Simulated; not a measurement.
# C₄H₁₀F₂InN: single points with varied inputs, part 2 of 2

Gaussian basis; the settings change from run to run.

## (7) B97M-V/def2-mTZVP

Options: atoms shaken by 0.08 Å.

Input file in.yaml:

```yaml
crystal:
  periodic: [false, false, false]
  atoms:
    - {symbol: C, position_ang: [-0.656692, -1.680781, 0.053027]}
    - {symbol: C, position_ang: [-0.044078, -0.343609, 0.192032]}
    - {symbol: C, position_ang: [1.233040, -0.331975, 0.473232]}
    - {symbol: C, position_ang: [-0.983685, 0.345275, 1.182851]}
    - {symbol: N, position_ang: [-0.312198, 0.165289, -1.095453]}
    - {symbol: In, position_ang: [0.447337, 1.960910, -1.627968]}
    - {symbol: F, position_ang: [-0.099645, 3.036332, -3.021542]}
    - {symbol: F, position_ang: [1.958864, 3.024297, -0.625789]}
    - {symbol: H, position_ang: [-0.539664, -2.473457, 1.003362]}
    - {symbol: H, position_ang: [-1.684272, -1.961564, -0.213615]}
    - {symbol: H, position_ang: [-0.082798, -2.415556, -0.684005]}
    - {symbol: H, position_ang: [1.666743, 0.615907, 0.684463]}
    - {symbol: H, position_ang: [1.959703, -0.923889, -0.290091]}
    - {symbol: H, position_ang: [1.708509, -0.902067, 1.449052]}
    - {symbol: H, position_ang: [-2.043193, 0.368183, 0.979332]}
    - {symbol: H, position_ang: [-0.773886, -0.200691, 2.269913]}
    - {symbol: H, position_ang: [-0.534385, 1.356502, 1.362488]}
    - {symbol: H, position_ang: [-1.225200, 0.015192, -1.668016]}
basis:
  gaussian: {orbitals: def2-mTZVP}
hamiltonian: {xc: {name: B97M-V}}
output: {forces: true}
```

The run is started by

```
> dft run in.yaml --threads 2 --pin off --events-out ev --progress --plain --max-ram 31744MiB --backend cpu
```

Log:

```text
Functional definition: B97M-V
  name "B97M-V"
  cite "Mardirossian & Head-Gordon, J. Chem. Phys. 142, 074111 (2015) doi:10.1063/1.4907719"
  cite "Becke, J. Chem. Phys. 107, 8554 (1997) doi:10.1063/1.475007"
  cite "Vydrov & Van Voorhis, J. Chem. Phys. 133, 244103 (2010) doi:10.1063/1.3521275"
  # Of w^i u^j: cxij and so on, Table III.
  parameter cx00 = 1.000
  parameter cx01 = 1.308
  parameter cx02 = 1.901
  parameter cx10 = 0.416
  parameter cx11 = 3.070
  parameter css00 = 1.000
  parameter css02 = -1.855
  parameter css10 = -5.668
  parameter css32 = -20.497
  parameter css42 = -20.364
  parameter cos00 = 1.000
  parameter cos01 = 1.573
  parameter cos03 = -6.298
  parameter cos10 = 2.535
  parameter cos32 = -6.427
  parameter b = 6.0
  parameter c = 0.01
  gx(w, u) = cx00 + cx01*u + cx02*u^2 + (cx10 + cx11*u)*w
  gss(w, u) = css00 + css02*u^2 + css10*w + (css32*w^3 + css42*w^4)*u^2
  gos(w, u) = cos00 + cos01*u + cos03*u^3 + cos10*w + cos32*w^3*u^2
  exchange = spin_sum(e_x_unif_s*gx(b97_w, b97_u_x))
  correlation = spin_sum(e_c_pw_mod_same_spin*gss(b97_w, b97_u_same))
      + integral(e_c_pw_mod_opposite_spin*gos(b97_w_opposite, b97_u_opposite)) + vv10(b, c)
1964 factors; their error is unknown
mean field evaluation 1: about -16381.1354 eV, gradient 1.1e2 eV
mean field evaluation 2: about -16243.5749 eV, gradient 2.4e2 eV
mean field evaluation 4: about -16406.9179 eV, gradient 3.5e1 eV
mean field evaluation 8: about -16409.0726 eV, gradient 3.4e-1 eV
mean field evaluation 16: about -16409.0036 eV, gradient 1.5e-2 eV
mean field -16409.00357674 eV, -603.0197590229 hartree, gradient 2.1e-5 eV, S^2 0.000000; 0 other end points of the search recorded, 0 dependent functions left out
the calculation of the forces begins
reference -16409.00368538 eV, -603.0197630155 hartree; 40, 40 occupied and 159, 159 virtual orbitals, 1964 factors
Total energy: -16409.00368538 eV, -603.0197630155 hartree
Atom 0 at    -0.656692    -1.680781     0.053027 Å, force     1.443809    -8.289166     0.975307 eV/Å
Atom 1 at    -0.044078    -0.343609     0.192032 Å, force   -11.402606    -1.485190    -1.041756 eV/Å
Atom 2 at     1.233040    -0.331975     0.473232 Å, force    12.415734    -3.292873     3.074658 eV/Å
Atom 3 at    -0.983685     0.345275     1.182851 Å, force     2.862394     0.025652     4.289085 eV/Å
Atom 4 at    -0.312198     0.165289    -1.095453 Å, force    -0.943720     2.089307    -4.696493 eV/Å
Atom 5 at     0.447337     1.960910    -1.627968 Å, force     2.175357    -0.377307     3.178104 eV/Å
Atom 6 at    -0.099645     3.036332    -3.021542 Å, force    -0.865666     1.671536    -2.377734 eV/Å
Atom 7 at     1.958864     3.024297    -0.625789 Å, force    -1.296062    -1.080590    -0.839600 eV/Å
Atom 8 at    -0.539664    -2.473457     1.003362 Å, force    -0.097932     2.527905    -1.587727 eV/Å
Atom 9 at    -1.684272    -1.961564    -0.213615 Å, force    -0.027269     1.582576    -0.011520 eV/Å
Atom 10 at    -0.082798    -2.415556    -0.684005 Å, force    -0.678424     1.953813     0.919788 eV/Å
Atom 11 at     1.666743     0.615907     0.684463 Å, force     0.325788     1.203364    -0.428223 eV/Å
Atom 12 at     1.959703    -0.923889    -0.290091 Å, force    -1.935322     1.699285     1.100382 eV/Å
Atom 13 at     1.708509    -0.902067     1.449052 Å, force    -2.197218     1.081941    -1.835190 eV/Å
Atom 14 at    -2.043193     0.368183     0.979332 Å, force     0.075141    -0.087223    -0.334688 eV/Å
Atom 15 at    -0.773886    -0.200691     2.269913 Å, force    -0.947998     1.322804    -2.508880 eV/Å
Atom 16 at    -0.534385     1.356502     1.362488 Å, force    -0.881533    -0.373960    -0.177573 eV/Å
Atom 17 at    -1.225200     0.015192    -1.668016 Å, force     1.975529    -0.171874     2.302060 eV/Å
Dipole moment:    -0.505262    -0.876564     0.156241 e Å
```

Wall time 24 s (2 threads, shared host).

Largest force 13.208 eV/Å, dipole 4.92 D.

## (8) wPBEh/def2-TZVPP

Set apart from the defaults: charge +1, multiplicity 2, a grid of angular degree 47, finite nuclei, a point charge of 2.00 e beside it, high accuracy.

Input file in.yaml:

```yaml
crystal:
  periodic: [false, false, false]
  atoms:
    - {symbol: C, position_ang: [-0.624901, -1.829088, 0.015884]}
    - {symbol: C, position_ang: [-0.126389, -0.390966, 0.140181]}
    - {symbol: C, position_ang: [1.356826, -0.384765, 0.480797]}
    - {symbol: C, position_ang: [-0.913059, 0.333378, 1.231340]}
    - {symbol: N, position_ang: [-0.299914, 0.236680, -1.174128]}
    - {symbol: In, position_ang: [0.435837, 2.053067, -1.576328]}
    - {symbol: F, position_ang: [-0.115577, 3.098952, -3.113307]}
    - {symbol: F, position_ang: [1.918535, 2.923358, -0.676771]}
    - {symbol: H, position_ang: [-0.495799, -2.365441, 0.958589]}
    - {symbol: H, position_ang: [-1.688849, -1.851198, -0.237592]}
    - {symbol: H, position_ang: [-0.074855, -2.356555, -0.765235]}
    - {symbol: H, position_ang: [1.747405, 0.636834, 0.553342]}
    - {symbol: H, position_ang: [1.926530, -0.918216, -0.283045]}
    - {symbol: H, position_ang: [1.534049, -0.866988, 1.444042]}
    - {symbol: H, position_ang: [-1.975068, 0.380676, 0.976399]}
    - {symbol: H, position_ang: [-0.818214, -0.170573, 2.196802]}
    - {symbol: H, position_ang: [-0.544535, 1.357353, 1.354415]}
    - {symbol: H, position_ang: [-1.242032, 0.113484, -1.525392]}
basis:
  gaussian: {orbitals: def2-TZVPP, final_grid: {core_spheres: 20, valence_spheres: 16, degree: 47}, nuclear_model: gaussian, point_charges: [{charge: 2.00, position_ang: [5.885, 0.537, -0.571]}]}
total_charge: 1
magnetization: {spin_polarized: true, initial_magnetization: 1}
hamiltonian: {xc: {name: wPBEh}}
accuracy: high
```

The run is started by

```
> dft run in.yaml --threads 2 --pin off --events-out ev --progress --plain --max-ram 31744MiB --backend cuda --devices 0, --max-vram 18GiB
```

Log:

```text
Functional definition: wPBEh
  name "wPBEh"
  cite "Heyd, Scuseria & Ernzerhof, J. Chem. Phys. 118, 8207 (2003) doi:10.1063/1.1564060"
  cite "Krukau, Vydrov, Izmaylov & Scuseria, J. Chem. Phys. 125, 224106 (2006) doi:10.1063/1.2404663"
  cite "Heyd & Scuseria, J. Chem. Phys. 120, 7274 (2004) doi:10.1063/1.1668634"
  cite "Ernzerhof & Perdew, J. Chem. Phys. 109, 3313 (1998) doi:10.1063/1.476928"
  cite "Perdew, Burke & Ernzerhof, Phys. Rev. Lett. 77, 3865 (1996) doi:10.1103/PhysRevLett.77.3865"
  parent pbe
  parameter a = 0.25
  parameter omega = 0.11/bohr
  exchange = wpbe_x - a*pbe_x_sr(omega) + a*exact_x_sr(omega)
  correlation = pbe_c
7520 factors; integrals over basis functions are off by at most 1.3e-7 eV
152 factors; integrals over basis functions are off by at most 1.5e-9 eV
mean field evaluation 1: about -16364.6166 eV, gradient 8.3e1 eV
mean field evaluation 2: about -16295.4396 eV, gradient 1.6e2 eV
mean field evaluation 4: about -16390.4566 eV, gradient 1.1e1 eV
mean field evaluation 8: about -16390.9928 eV, gradient 7.6e-1 eV
mean field evaluation 16: about -16390.9952 eV, gradient 2.2e-3 eV
mean field evaluation 32: about -16390.9952 eV, gradient 8.6e-8 eV
mean field -16390.99519783 eV, -602.3579633045 hartree, gradient 8.6e-8 eV, S^2 0.756006; 0 other end points of the search recorded, 0 dependent functions left out
reference -16390.99520546 eV, -602.3579635852 hartree; 40, 39 occupied and 367, 368 virtual orbitals, 7520 factors
Total energy: -16390.99520546 eV, -602.3579635852 hartree
```

It took 17 s on 1 × H100 (card shared with other runs) with 2 threads, shared host; peak host memory 1.9 GiB.

⟨S²⟩ 0.756.

## (9) revPBE0/def2-mTZVP

This run has charge +1, multiplicity 2, D4 dispersion, high accuracy, the search for lower states set to off.

in.yaml, as its differences from that of step 8:

```diff
@@ -22,6 +22,7 @@
 basis:
-  gaussian: {orbitals: def2-TZVPP, final_grid: {core_spheres: 20, valence_spheres: 16, degree: 47}, nuclear_model: gaussian, point_charges: [{charge: 2.00, position_ang: [5.885, 0.537, -0.571]}]}
+  gaussian: {orbitals: def2-mTZVP}
 total_charge: 1
 magnetization: {spin_polarized: true, initial_magnetization: 1}
-hamiltonian: {xc: {name: wPBEh}}
+hamiltonian: {xc: {name: revPBE0}, dispersion: d4}
 accuracy: high
+scf: {lower_state_search: off}
```

The run is started by

```
> dft run in.yaml --threads 2 --pin off --events-out ev --progress --plain --max-ram 31744MiB --backend cpu
```

Log:

```text
Functional definition: revPBE0
  name "revPBE0"
  cite "Zhang & Yang, Phys. Rev. Lett. 80, 890 (1998) doi:10.1103/PhysRevLett.80.890"
  cite "Adamo & Barone, J. Chem. Phys. 110, 6158 (1999) doi:10.1063/1.478522"
  cite "Perdew, Burke & Ernzerhof, Phys. Rev. Lett. 77, 3865 (1996) doi:10.1103/PhysRevLett.77.3865"
  parameter a = 0.25
  parameter kappa = 1.245
  parameter beta = 0.06672455060314922
  exchange = (1 - a)*pbe_x(kappa = kappa, mu = beta*pi^2/3) + a*exact_x
  correlation = pbe_c(beta = beta)
these checks for a lower state are left out or cut short: stability, starts, cluster_reference, orbital_swaps, neighbouring_geometries, increment
4297 factors; integrals over basis functions are off by at most 2.0e-8 eV
mean field evaluation 1: about -16377.6543 eV, gradient 7.9e1 eV
mean field evaluation 2: about -16325.3559 eV, gradient 1.4e2 eV
mean field evaluation 4: about -16400.8469 eV, gradient 7.1e0 eV
mean field evaluation 8: about -16401.1174 eV, gradient 9.0e-1 eV
mean field evaluation 16: about -16401.1225 eV, gradient 5.5e-3 eV
mean field evaluation 32: about -16401.1225 eV, gradient 2.5e-7 eV
mean field -16401.12248950 eV, -602.7301344089 hartree, gradient 2.7e-8 eV, S^2 0.755792; 0 other end points of the search recorded, 0 dependent functions left out
reference -16401.12249640 eV, -602.7301346625 hartree; 40, 39 occupied and 159, 160 virtual orbitals, 4297 factors
Total energy: -16402.08084937 eV, -602.7653534848 hartree
Checks for a lower state left out: stability, starts, cluster_reference, orbital_swaps, neighbouring_geometries, increment
```

Run time: 29 s. Hardware: 2 threads, shared host; peak memory 1.4 GiB.

⟨S²⟩ 0.756.

## (10) The runs in one table

| level | charge | multiplicity | geometry | functions | energy (eV) | time |
| --- | --- | --- | --- | --- | --- | --- |
| B2GP-PLYP/ANO-RCC-VTZP | 0 | 1 | relaxed | 418 | -171246.114 | 21 s |
| PBE/def2-mTZVP | -1 | 2 | relaxed, point charge | 199 | -16403.610 | 10 s |
| wPBEh/x2c-TZVPPall | 0 | 1 | shaken | 417 | -171251.217 | 6 s |
| rPW86-PBE/ANO-RCC-VTZP | 0 | 1 | relaxed | 418 | -171339.707 | 13 s |
| BHLYP/def2-mTZVPP | 0 | 1 | scaled | 234 | -16403.989 | 14 s |
| B97M-V/def2-mTZVP | 0 | 1 | shaken | 199 | -16409.004 | 24 s |
| wPBEh/def2-TZVPP | 1 | 2 | relaxed, point charge | 407 | -16390.995 | 17 s |
| revPBE0/def2-mTZVP | 1 | 2 | relaxed | 199 | -16402.081 | 29 s |

## (11) Results

This closing draws on all 2 parts.

| quantity | value |
| --- | --- |
| runs | 8 |
| quickest | wPBEh/x2c-TZVPPall, 6 s |
| slowest | revPBE0/def2-mTZVP, 29 s |
| spread of total energies, same state and geometry | 93.6 eV |
| dipole, same state and geometry | 4.88 to 4.91 D |

revPBE0/def2-mTZVP took 5 times as long as wPBEh/x2c-TZVPPall. The jobs differ in tasks and options as well as level. At the PBE0-D4/def2-TZVP geometry and in the same state, runs without warnings or point charges leave forces up to 0.90 eV/Å (rPW86-PBE/ANO-RCC-VTZP), against 13.2 eV/Å where the atoms were moved.

Hardware for the timed runs behind this: 2 threads (processor not recorded), plus one NVIDIA H100 GPU for 4 of the runs. Some GPUs were shared, and the program was a development build.
